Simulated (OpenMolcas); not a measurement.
# Gd²⁺ among point charges: CASSCF levels and susceptibility

How does a field of 6 point charges split the states of Gd²⁺, and what χT follows?

Method: state-averaged CASSCF, spin-orbit coupling by RASSI with atomic mean-field integrals. Code: OpenMolcas 26.06.

## (1) The atom as given

| Quantity | Value |
| --- | --- |
| Species | Gd²⁺ (gadolinium, Z = 64, 62 electrons) |
| Basis | ANO-RCC-VDZP [7s6p4d2f1g], 68 functions |
| Scalar Hamiltonian | DKH2, point nucleus |
| Inactive shells | 1s 2s 2p 3s 3p 3d 4s 4p 4d 5s 5p |
| Active space | 8 electrons in 7 orbitals (4f) |
| Some configurations of this space | 4f8 |
| Orbitals | optimised for the highest spin of each parity, averaged over all roots |

The outer shells:

4f8
```
4f [↑↓][↑ ][↑ ][↑ ][↑ ][↑ ][↑ ]
```

The ion sits among 6 point charges of -1 e arranged as a trigonal antiprism (D3d), 2.84 Å from the ion, with a polar angle of 61.3° against the regular 54.74°.

Each step is its own input file, run in one work folder so that later steps find the files of earlier ones. Labels, J, g values, rates, χT and fits are worked out afterwards by a script from the matrices that RASSI stores. The input lists half of the charges; inversion (Group=XYZ) makes the rest.

## (2) GATEWAY and SEWARD: basis and integrals

Contents of a.inp:

```
&GATEWAY
Coord
1

Gd 0.0 0.0 0.0
Basis=ANO-RCC-VDZP
Group=XYZ
NoMove
AngMom=0.0 0.0 0.0
AMFI
XField
3 Angstrom 0
0.000000 2.491188 1.363666 -1.000000
2.157432 -1.245594 1.363666 -1.000000
2.157432 1.245594 -1.363666 -1.000000
&SEWARD
```

On the command line:

```bash
> OMP_NUM_THREADS=1 MOLCAS_MEM=2252 MOLCAS_PROJECT=a pymolcas a.inp > a.log
```

What it wrote:

```text
Basis set label: GD.ANO-RCC...7S6P4D2F1G.

      Electronic valence basis set:
      ------------------
      Associated Effective Charge  64.000000 au
      Associated Actual Charge     64.000000 au
      Nuclear Model: Point charge

      Shell  nPrim  nBasis  Cartesian Spherical Contaminant
         s      25       7        X
         p      22       6        X
         d      15       4                 X
         f      11       2                 X
         g       4       1                 X
                  Relativistic Douglas-Kroll-Hess integrals:
                    - DKH order of Hamiltonian: 2
                    - DKH order of Properties : 0
                  Atomic mean-field integrals
```

## (3) CASSCF: septets of even parity, 7 roots

Contents of a.inp:

```
&RASSCF
FileOrb=start.orb
Symmetry=1
Spin=7
nActEl=8 0 0
Inactive=15 12
Ras2=0 7
CIRoot=7 7 1
SDav=7
CIMx=300
Iter=120 100
PrWF=0.3
OrbListing=Nothing
MaxOrb=0
>>> COPY $Project.JobIph JOB001
```

start.orb holds the contracted functions of the basis, ordered by shell, or the orbitals of the step before.

What it wrote, cut to the lines that bear on the results:

```text
[...]
      Number of active orbitals                  7
[...]
      Spin quantum number                      3.0
[...]
      Active orbitals                            0   7
[...]
      Number of CSFs                             7
      Number of root(s) required                 7
[...]
      Convergence after 10 iterations
[...]
      Natural orbitals and occupation numbers for root  1
      sym 2:   2.000000   1.000000   1.000000   1.000000   1.000000   1.000000   1.000000
      Natural orbitals and occupation numbers for root  2
      sym 2:   1.000000   1.000000   1.000000   1.000000   2.000000   1.000000   1.000000
      Natural orbitals and occupation numbers for root  3
      sym 2:   1.000000   1.000000   2.000000   1.000000   1.000000   1.000000   1.000000
::    RASSCF root number  1 Total energy: -11263.17676231
::    RASSCF root number  2 Total energy: -11263.17624894
::    RASSCF root number  3 Total energy: -11263.17624894
::    RASSCF root number  4 Total energy: -11263.17488265
::    RASSCF root number  5 Total energy: -11263.17488265
::    RASSCF root number  6 Total energy: -11263.17366792
::    RASSCF root number  7 Total energy: -11263.17341299
```

## (4) Reference wave functions, quintets of even parity, 140 roots

Contents of a.inp:

```
&RASSCF
FileOrb=start.orb
Symmetry=1
Spin=5
nActEl=8 0 0
Inactive=15 12
Ras2=0 7
CIRoot=140 140 1
SDav=140
CIMx=300
Iter=120 100
PrWF=0.3
OrbListing=Nothing
MaxOrb=0
CIOnly
>>> COPY $Project.JobIph JOB002
```

On the command line:

```bash
> OMP_NUM_THREADS=1 MOLCAS_MEM=2252 MOLCAS_PROJECT=a pymolcas a.inp > a.log
```

What it wrote, cut to the lines that bear on the results:

```text
[...]
      Number of active orbitals                  7
[...]
      Spin quantum number                      2.0
[...]
      Active orbitals                            0   7
[...]
      Number of CSFs                           140
      Number of root(s) required               140
[...]
      Natural orbitals and occupation numbers for root  1
      sym 2:   1.045805   1.180747   1.174905   1.195795   1.174905   1.180747   1.047097
      Natural orbitals and occupation numbers for root  2
      sym 2:   1.210948   1.074030   1.113214   1.180002   1.238318   1.092752   1.090737
      Natural orbitals and occupation numbers for root  3
      sym 2:   1.089841   1.093068   1.238062   1.210880   1.074459   1.113075   1.180617
::    RASSCF root number  1 Total energy: -11263.06975211
::    RASSCF root number  2 Total energy: -11263.06948101
::    RASSCF root number  3 Total energy: -11263.06948101
[...]
::    RASSCF root number 27 Total energy: -11263.04837876
::    RASSCF root number 28 Total energy: -11263.04797326
::    RASSCF root number 29 Total energy: -11263.04796204
::    RASSCF root number 30 Total energy: -11263.04749544
```

CIOnly: the orbitals of an earlier block are kept, and only the CI is solved.

## (5) CASSCF: triplets of even parity, 162 roots

Contents of a.inp:

```
&RASSCF
FileOrb=start.orb
Symmetry=1
Spin=3
nActEl=8 0 0
Inactive=15 12
Ras2=0 7
CIRoot=162 162 1
SDav=588
CIMx=300
Iter=120 100
PrWF=0.3
OrbListing=Nothing
MaxOrb=0
CIOnly
>>> COPY $Project.JobIph JOB003
```

What it wrote, cut to the lines that bear on the results:

```text
[...]
      Number of active orbitals                  7
[...]
      Spin quantum number                      1.0
[...]
      Active orbitals                            0   7
[...]
      Number of CSFs                           588
      Number of root(s) required               162
[...]
      Natural orbitals and occupation numbers for root  1
      sym 2:   1.158442   1.138981   1.155319   1.121453   1.155319   1.138981   1.131506
      Natural orbitals and occupation numbers for root  2
      sym 2:   1.143387   1.139399   1.148512   1.129278   1.156027   1.138098   1.145298
      Natural orbitals and occupation numbers for root  3
      sym 2:   1.147608   1.139371   1.155955   1.129309   1.142466   1.138140   1.147152
::    RASSCF root number  1 Total energy: -11262.97969437
::    RASSCF root number  2 Total energy: -11262.97957611
::    RASSCF root number  3 Total energy: -11262.97957611
[...]
::    RASSCF root number 27 Total energy: -11262.97012193
::    RASSCF root number 28 Total energy: -11262.97012154
::    RASSCF root number 29 Total energy: -11262.97011946
::    RASSCF root number 30 Total energy: -11262.97011946
```

CIOnly: the orbitals of an earlier block are kept, and only the CI is solved.

## (6) RASSI: spin-orbit coupling between the states

Contents of a.inp:

```
&RASSI
NrOfJobIphs=3 7 77 26
1 2 3 4 5 6 7
1 2 3 4 5 6 7 8 9 10 11 12 13 14 15 16 17 18 19 20 21 22 23 24 25 26 27
28 29 30 31 32 33 34 35 36 37 38 39 40 41 42 43 44 45 46 47 48 49 50 51
52 53 54 55 56 57 58 59 60 61 62 63 64 65 66 67 68 69 70 71 72 73 74 75
76 77
1 2 3 4 5 6 7 8 9 10 11 12 13 14 15 16 17 18 19 20 21 22 23 24 25 26
IphNames
JOB001
JOB002
JOB003
EJob
SpinOrbit
DIPRint=1.0
SOCoupling=1000.0
Subsets=2
Property=9
'ANGMOM' 1 'ANGMOM' 2 'ANGMOM' 3 'MLTPL  1' 1 'MLTPL  1' 2 'MLTPL  1' 3
'AMFI' 1 'AMFI' 2 'AMFI' 3
SOProperty=3
'ANGMOM' 1 'ANGMOM' 2 'ANGMOM' 3
```

On the command line:

```bash
> OMP_NUM_THREADS=1 MOLCAS_MEM=2252 MOLCAS_PROJECT=a pymolcas a.inp > a.log
```

What it wrote:

```text
SPIN-FREE ENERGIES:
  (Shifted by EMIN (a.u.) =     -11263.1767623081)

 SF State       Relative EMIN(au)   Rel lowest level(eV)    D:o, cm**(-1)      L_eff

     1             0.0000000000        0.0000000000              0.0000         3.0
     2             0.0005133655        0.0139693857            112.6707         3.0
     3             0.0005133655        0.0139693857            112.6707         3.0
     4             0.0018796607        0.0511481726            412.5378         3.0
     5             0.0018796607        0.0511481726            412.5378         3.0
     6             0.0030943844        0.0842024887            679.1389         3.0
     7             0.0033493191        0.0911396164            735.0906         3.0
     8             0.1070102006        2.9118959003          23486.0243         2.0
     9             0.1072813026        2.9192729613          23545.5243         2.0
    10             0.1072813026        2.9192729613          23545.5243         2.0
    11             0.1081181637        2.9420451121          23729.1941         2.0
    12             0.1081181637        2.9420451121          23729.1941         2.0
    13             0.1225733774        3.3353915167          26901.7468         8.0
    14             0.1225988092        3.3360835496          26907.3284         8.0
    15             0.1225988092        3.3360835496          26907.3284         8.0
    16             0.1226361240        3.3370989386          26915.5181         8.0
    17             0.1226361240        3.3370989386          26915.5181         8.0
    18             0.1226431673        3.3372905947          26917.0639         8.0
    19             0.1230003373        3.3470096874          26995.4537         8.0
    20             0.1230549470        3.3484956935          27007.4391         8.0
    21             0.1230549470        3.3484956935          27007.4391         8.0
    22             0.1232314499        3.3532985803          27046.1770         8.0
    23             0.1232314499        3.3532985803          27046.1770         8.0
    24             0.1232884575        3.3548498362          27058.6888         8.0
    25             0.1233820421        3.3573964031          27079.2282         8.0
    26             0.1233983017        3.3578388500          27082.7968         8.0
    27             0.1233983017        3.3578388500          27082.7968         8.0
    28             0.1235566335        3.3621472778          27117.5466         8.0
    29             0.1235566335        3.3621472778          27117.5466         8.0
    30             0.1279533711        3.4817886019          28082.5189         4.0
    31             0.1280721626        3.4850210828          28108.5907         4.0
    32             0.1280721626        3.4850210828          28108.5907         4.0
    33             0.1283835492        3.4934943460          28176.9321         4.0
    34             0.1283835492        3.4934943460          28176.9321         4.0
    35             0.1287890500        3.5045285839          28265.9293         4.0
    36             0.1288002635        3.5048337187          28268.3904         4.0
    37             0.1292668675        3.5175306610          28370.7981         4.0
    38             0.1292668675        3.5175306610          28370.7981         4.0
    39             0.1480830989        4.0295463999          32500.4835         5.0
    40             0.1481115575        4.0303207977          32506.7295         5.0
Eigenvalues of complex Hamiltonian:
   -----------------------------------
  (Shifted by EMIN (a.u.) =     -11263.1767623081)

 SO State       Relative EMIN(au)   Rel lowest level(eV)    D:o, cm**(-1)     J-value

     1            -0.0128476289        0.0000000000              0.0000         6.0
     2            -0.0127641567        0.0022713949             18.3200         5.9
     3            -0.0127641567        0.0022713952             18.3200         5.9
     4            -0.0125127002        0.0091138756             73.5084         5.7
     5            -0.0125127001        0.0091138762             73.5084         5.7
     6            -0.0121084218        0.0201148502            162.2372         5.2
     7            -0.0120747088        0.0210322285            169.6364         5.3
     8            -0.0115103982        0.0363879027            293.4882         4.6
     9            -0.0115103982        0.0363879027            293.4882         4.6
    10            -0.0108216567        0.0551295128            444.6495         3.7
    11            -0.0108216567        0.0551295128            444.6495         3.7
    12            -0.0101342621        0.0738344738            595.5152         2.0
    13            -0.0101339858        0.0738419909            595.5758         2.0
    14            -0.0050114844        0.2132323552           1719.8349         4.9
    15            -0.0049568085        0.2147201613           1731.8349         4.8
    16            -0.0049568085        0.2147201622           1731.8349         4.8
    17            -0.0047900563        0.2192577196           1768.4328         4.6
    18            -0.0047900563        0.2192577205           1768.4328         4.6
    19            -0.0045502166        0.2257840925           1821.0715         4.1
    20            -0.0045252197        0.2264642931           1826.5577         4.2
    21            -0.0041882191        0.2356345452           1900.5208         3.3
    22            -0.0041882191        0.2356345453           1900.5208         3.3
    23            -0.0034443391        0.2558765500           2063.7836         1.9
    24            -0.0034443391        0.2558765500           2063.7836         1.9
    25             0.0004351247        0.3614421390           2915.2275         3.4
    26             0.0005165567        0.3636580172           2933.0997         3.6
    27             0.0005165568        0.3636580187           2933.0997         3.6
    28             0.0005960540        0.3658212487           2950.5474         2.8
    29             0.0006120701        0.3662570679           2954.0625         3.5
    30             0.0006120701        0.3662570698           2954.0625         3.5
    31             0.0008571640        0.3729264133           3007.8544         3.4
    32             0.0012322113        0.3831319716           3090.1678         2.0
    33             0.0012322113        0.3831319718           3090.1678         2.0
    34             0.0046169571        0.4752355963           3833.0336         2.3
    35             0.0046169572        0.4752355976           3833.0336         2.3
    36             0.0047598908        0.4791250190           3864.4039         1.6
    37             0.0048019000        0.4802681484           3873.6239         1.5
    38             0.0048701202        0.4821245157           3888.5965         2.8
    39             0.0048701202        0.4821245154           3888.5965         2.8
    40             0.0050151073        0.4860698154           3920.4175         2.9
    41             0.0075648411        0.5554516061           4480.0193         1.3
Weights of the five most important spin-orbit-free states for each spin-orbit state.

 SO State  Total energy (au)           Spin-free states, spin, and weights
 -------------------------------------------------------------------------------------------------------
    1        -0.012848       1 3.0  0.4352    2 3.0  0.2352    3 3.0  0.2352    4 3.0  0.0327    5 3.0  0.0327
    2        -0.012764       2 3.0  0.4140    1 3.0  0.3965    3 3.0  0.0621    4 3.0  0.0480    5 3.0  0.0475
    3        -0.012764       3 3.0  0.4140    1 3.0  0.3965    2 3.0  0.0621    5 3.0  0.0480    4 3.0  0.0475
    4        -0.012513       1 3.0  0.2868    2 3.0  0.2431    3 3.0  0.2396    4 3.0  0.1838    6 3.0  0.0112
    5        -0.012513       1 3.0  0.2868    3 3.0  0.2431    2 3.0  0.2396    5 3.0  0.1838    6 3.0  0.0112
    6        -0.012108       3 3.0  0.2291    2 3.0  0.2291    5 3.0  0.1659    4 3.0  0.1659    1 3.0  0.1302
    7        -0.012075       2 3.0  0.2249    3 3.0  0.2249    4 3.0  0.1666    5 3.0  0.1666    1 3.0  0.1346
    8        -0.011510       5 3.0  0.2549    4 3.0  0.2549    2 3.0  0.1575    3 3.0  0.1573    7 3.0  0.0767
    9        -0.011510       4 3.0  0.2549    5 3.0  0.2549    3 3.0  0.1575    2 3.0  0.1573    7 3.0  0.0767
   10        -0.010822       4 3.0  0.2792    5 3.0  0.2792    6 3.0  0.1998    7 3.0  0.1927    2 3.0  0.0110
   11        -0.010822       5 3.0  0.2792    4 3.0  0.2792    6 3.0  0.1998    7 3.0  0.1927    3 3.0  0.0110
   12        -0.010134       6 3.0  0.4862    7 3.0  0.4530    1 3.0  0.0279   37 2.0  0.0117   38 2.0  0.0117
```

These steps took 79 s in all on 1 thread, shared host.

States without spin-orbit coupling:

```tsv
state	degeneracy	E (cm-1)	free-ion L (%)
7A2	1	0	F (100)
7E	2	113	F (100)
7E	2	413	F (100)
7A1	1	679	F (100)
7A2	1	735	F (100)
5A1	1	23486	D (100)
5E	2	23546	D (100)
5E	2	23729	D (100)
5A1	1	26902	L (100)
5E	2	26907	L (100)
5E	2	26916	L (100)
5A2	1	26917	L (100)
5A1	1	26995	L (100)
5E	2	27007	L (100)
5E	2	27046	L (100)
5A2	1	27059	L (100)
5A1	1	27079	L (100)
5E	2	27083	L (100)
5E	2	27118	L (100)
5A1	1	28083	G (100)
5E	2	28109	G (100)
5E	2	28177	G (100)
5A2	1	28266	G (100)
5A1	1	28268	G (100)
```

With spin-orbit coupling:

```csv
E (cm-1),Degeneracy,Label,2S+1,J,abs mJ (%),g
0.0,1,A1,7,6.00,0 (96),
18.3,2,E,7,6.00,1 (96),0.00 0.00 3.13
73.5,2,E,7,5.99,2 (97),0.00 0.00 6.22
162.2,1,A2,7,5.99,3 (99),
169.6,1,A1,7,5.99,3 (96),
293.5,2,E,7,5.99,4 (98),0.00 0.00 12.14
444.6,2,E,7,5.99,5 (99),0.00 0.00 15.01
595.5,1,A2,7,6.00,6 (99),
595.6,1,A1,7,6.00,6 (99),
1720,1,A2,7,4.99,0 (87),
1732,2,E,7,4.99,1 (89),0.00 0.00 2.98
1768,2,E,7,4.99,2 (92),0.00 0.00 5.81
1821,1,A1,7,4.99,3 (99),
1827,1,A2,7,4.99,3 (87),
1901,2,E,7,4.99,4 (95),0.00 0.00 11.77
2064,2,E,7,5.01,5 (99),0.00 0.00 14.69
2915,1,A1,7,3.99,3 (52),
2933,2,E,7,3.99,1 (55),0.00 0.00 0.01
2951,1,A2,7,3.98,3 (100),
2954,2,E,7,3.98,2 (60),0.00 0.00 2.07
3008,1,A1,7,3.96,0 (51),
3090,2,E,7,4.03,4 (88),0.00 0.00 10.35
3833,2,E,7,2.95,2 (99),0.00 0.00 6.64
3864,1,A2,7,3.07,3 (93),
```

The table of states holds 24 of 68 computed; the rest, higher up, is left out. Principal g values are given for doublets only; a zero marks a field direction without first-order Zeeman splitting.

Powder χT (cm³ K/mol): 1.78 at 2 K, 4.40 at 5 K, 7.46 at 10 K, 9.54 at 20 K, 10.87 at 50 K, 11.37 at 100 K, 11.54 at 150 K, 11.63 at 200 K, 11.68 at 250 K, 11.72 at 300 K.

## (7) Results

```
                                            quantity                            value
                                              method                           CASSCF
                              spin-free ground state  7A2, 1-fold in its orbital part
first state of the same spin within the active space                   7E at 113 cm⁻¹
                                        lowest level                        1-fold A1
                                          next level                        18.3 cm⁻¹
                                         χT at 300 K                  11.72 cm³ K/mol
                           effective moment at 300 K                          9.68 μB
```

The spin-free ground state (7A2) comes to 100 % from free-ion F terms and keeps the highest spin of the shell. The quintets, triplets rest on orbitals optimised for another spin in at least one step, which raises them against the optimised states. Not all states of the active space went into the spin-orbit step. The free ion's ground configuration, as NIST lists it, lies outside this active space, so the lowest level here need not be the ground level. High states of lower spin are left out of the spin-orbit mixing, and CASSCF puts spin-flip levels too high. This is an electrostatic model: the charges have no orbitals.
